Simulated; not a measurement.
**Sr2MoO4 (I4/mmm): equation of state with a fit from a Python script**

Where is the equilibrium volume of Sr2MoO4 (I4/mmm), and how stiff is it? The task is an equation of state with a fit, for Sr2MoO4 (I4/mmm).

All numbers are computed with an electronic-structure code, driven from Python. Level of theory: DFT r2SCAN, plane waves, PAW.

## 1. Starting point

It takes space group I4/mmm (No. 139, tetragonal). Conventional cell: a = 3.894 Å, b = 3.894 Å, c = 12.967 Å, α = 90.00°, β = 90.00°, γ = 90.00°. Sr (site symmetry 4mm) is surrounded by 9 O at 2.44 to 2.76 Å. Around Mo (site symmetry 4/mmm) lie 6 O at 1.95 to 2.12 Å. O (site symmetry mmm) is surrounded by 2 Mo at 1.95 Å and 4 Sr at 2.74 Å. O (site symmetry 4mm) has 1 Mo at 2.12 Å and 5 Sr at 2.44 to 2.76 Å in its first shell of neighbours.

The script holds or builds the structure itself.

## 2. Script

eos.py

```python
'''Equation of state of Sr2MoO4.'''

import warnings

import dft as az
from ase.eos import EquationOfState
from ase.units import GPa
import numpy as np

vectors0 = np.array([
    [-1.946781, 1.946781, 6.483703],
    [1.946781, -1.946781, 6.483703],
    [1.946781, 1.946781, -6.483703],
])
sites = [
    ('Sr', [0.351058, 0.351058, 0.0]),
    ('Sr', [0.648942, 0.648942, 0.0]),
    ('Mo', [0.0, 0.0, 0.0]),
    ('O', [0.5, 0.0, 0.5]),
    ('O', [0.0, 0.5, 0.5]),
    ('O', [0.836822, 0.836822, 0.0]),
    ('O', [0.163178, 0.163178, 0.0]),
]


def build(cell):
    crystal = az.Crystal(lattice=az.Lattice.of(cell))
    for symbol, position in sites:
        crystal = crystal.atom(symbol, position)
    return crystal


def main() -> None:
    warnings.simplefilter('ignore', az.DeckWarning)

    # uniform scaling of the cell
    volumes, energies = [], []
    for scale in np.linspace(0.88, 1.12, 7):
        cell = vectors0 * scale ** (1 / 3)
        base = build(cell).calculation()
        base = base.functional('r2scan').occupations('Marzari-Vanderbilt', width=0.05)
        base = base.scf(tolerance=1e-10)
        base = base.basis(600).kpoints(10, 10, 10)
        rep = base.run(threads=1).report
        volumes.append(abs(np.linalg.det(cell)) / len(sites))
        energies.append(rep['free_energy_ev'] / len(sites))
        print(f'V = {volumes[-1]:8.4f} A^3/atom  F = {energies[-1]:.5f} eV/atom')

    eos = EquationOfState(volumes, energies, eos='birchmurnaghan')
    v0, e0, bulk = eos.fit()
    print(f'V0 = {v0:.4f} A^3/atom, E0 = {e0:.5f} eV/atom, B = {bulk / GPa:.1f} GPa')


if __name__ == '__main__':
    main()
```

## 3. The calls as engine input

The package turns the script's settings into the engine's input (first run):

```yaml
crystal:
  lattice:
    - [-1.8655690281505088, 1.8655690281505088, 6.213228660299509]
    - [1.8655690281505088, -1.8655690281505088, 6.213228660299509]
    - [1.8655690281505088, 1.8655690281505088, -6.213228660299509]
  atoms:
    - { symbol: Sr, position: [0.351058, 0.351058, 0.0] }
    - { symbol: Sr, position: [0.648942, 0.648942, 0.0] }
    - { symbol: Mo, position: [0.0, 0.0, 0.0] }
    - { symbol: O, position: [0.5, 0.0, 0.5] }
    - { symbol: O, position: [0.0, 0.5, 0.5] }
    - { symbol: O, position: [0.836822, 0.836822, 0.0] }
    - { symbol: O, position: [0.163178, 0.163178, 0.0] }
basis:
  ecutwfc: 600.0
kpoints:
  mp_grid:
    grid: [10, 10, 10]
hamiltonian:
  xc: r2scan
scf:
  convergence:
    dr2_threshold: 1.0e-10
  occupations:
    method: cold
    width: 0.05
```

## 4. Launch

The run is started by

```
$ python eos.py
```

Log:

```text
V =  12.3567 A^3/atom  F = -2051.42414 eV/atom
V =  12.9184 A^3/atom  F = -2051.49608 eV/atom
V =  13.4800 A^3/atom  F = -2051.53378 eV/atom
V =  14.0417 A^3/atom  F = -2051.54399 eV/atom
V =  14.6034 A^3/atom  F = -2051.53212 eV/atom
V =  15.1650 A^3/atom  F = -2051.50249 eV/atom
V =  15.7267 A^3/atom  F = -2051.45860 eV/atom
V0 = 14.0005 A^3/atom, E0 = -2051.54404 eV/atom, B = 158.8 GPa
```

It took 7.6 min on 1 thread of Arm Neoverse V1, shared host; peak memory 1 GiB.

## 5. What changed from run to run

The engine's inputs for some of the other runs:

Run 4, against run 1:

```diff
@@ -3,3 +3,3 @@
-    - [-1.8655690281505088, 1.8655690281505088, 6.213228660299509]
-    - [1.8655690281505088, -1.8655690281505088, 6.213228660299509]
-    - [1.8655690281505088, 1.8655690281505088, -6.213228660299509]
+    - [-1.946781, 1.946781, 6.483703]
+    - [1.946781, -1.946781, 6.483703]
+    - [1.946781, 1.946781, -6.483703]
```

Run 6, against run 1:

```diff
@@ -3,3 +3,3 @@
-    - [-1.8655690281505088, 1.8655690281505088, 6.213228660299509]
-    - [1.8655690281505088, -1.8655690281505088, 6.213228660299509]
-    - [1.8655690281505088, 1.8655690281505088, -6.213228660299509]
+    - [-1.997369210068324, 1.997369210068324, 6.652185705237324]
+    - [1.997369210068324, -1.997369210068324, 6.652185705237324]
+    - [1.997369210068324, 1.997369210068324, -6.652185705237324]
```

Run 7, against run 1:

```diff
@@ -3,3 +3,3 @@
-    - [-1.8655690281505088, 1.8655690281505088, 6.213228660299509]
-    - [1.8655690281505088, -1.8655690281505088, 6.213228660299509]
-    - [1.8655690281505088, 1.8655690281505088, -6.213228660299509]
+    - [-2.021729772019159, 2.021729772019159, 6.7333179171308615]
+    - [2.021729772019159, -2.021729772019159, 6.7333179171308615]
+    - [2.021729772019159, 2.021729772019159, -6.7333179171308615]
```

## 6. What each run gave

From the records of these 7 runs:

```tsv
run	volume (Å³/atom)	energy from run 4 (meV/atom)	SCF cycles	CPU time (s)
1	12.357	119.85	12	61
2	12.918	47.91	10	60
3	13.480	10.21	12	67
4	14.042	0.00	10	64
5	14.603	11.87	10	70
6	15.165	41.50	11	72
7	15.727	85.40	11	58
```

Energies are free energies F = E - TS of the smeared occupations. 

## 7. Summary of results

| quantity | value |
| --- | --- |
| runs compared | 7 |
| range of energy | 119.85 meV/atom |
| lowest point, volume (Å³/atom) | 14.042 |
| equilibrium volume (fit) | 14.00 Å³/atom |
| bulk modulus (fit) | 159 GPa |

A third-order Birch-Murnaghan fit through the 7 points has its minimum at 14.00 Å³ an atom, 0.3 % below the typed cell, with a bulk modulus of 159 GPa and dB/dP = 4.4. From that minimum the energy rises by 119.9 meV an atom on the compressed side and 85.4 meV on the expanded side. The run is spin-unpolarised. Shape and fractional positions are held along the curve, so the bulk modulus is an upper value where they are free to relax. The structure comes from a database of computed cells and needn't be a stable or known phase.
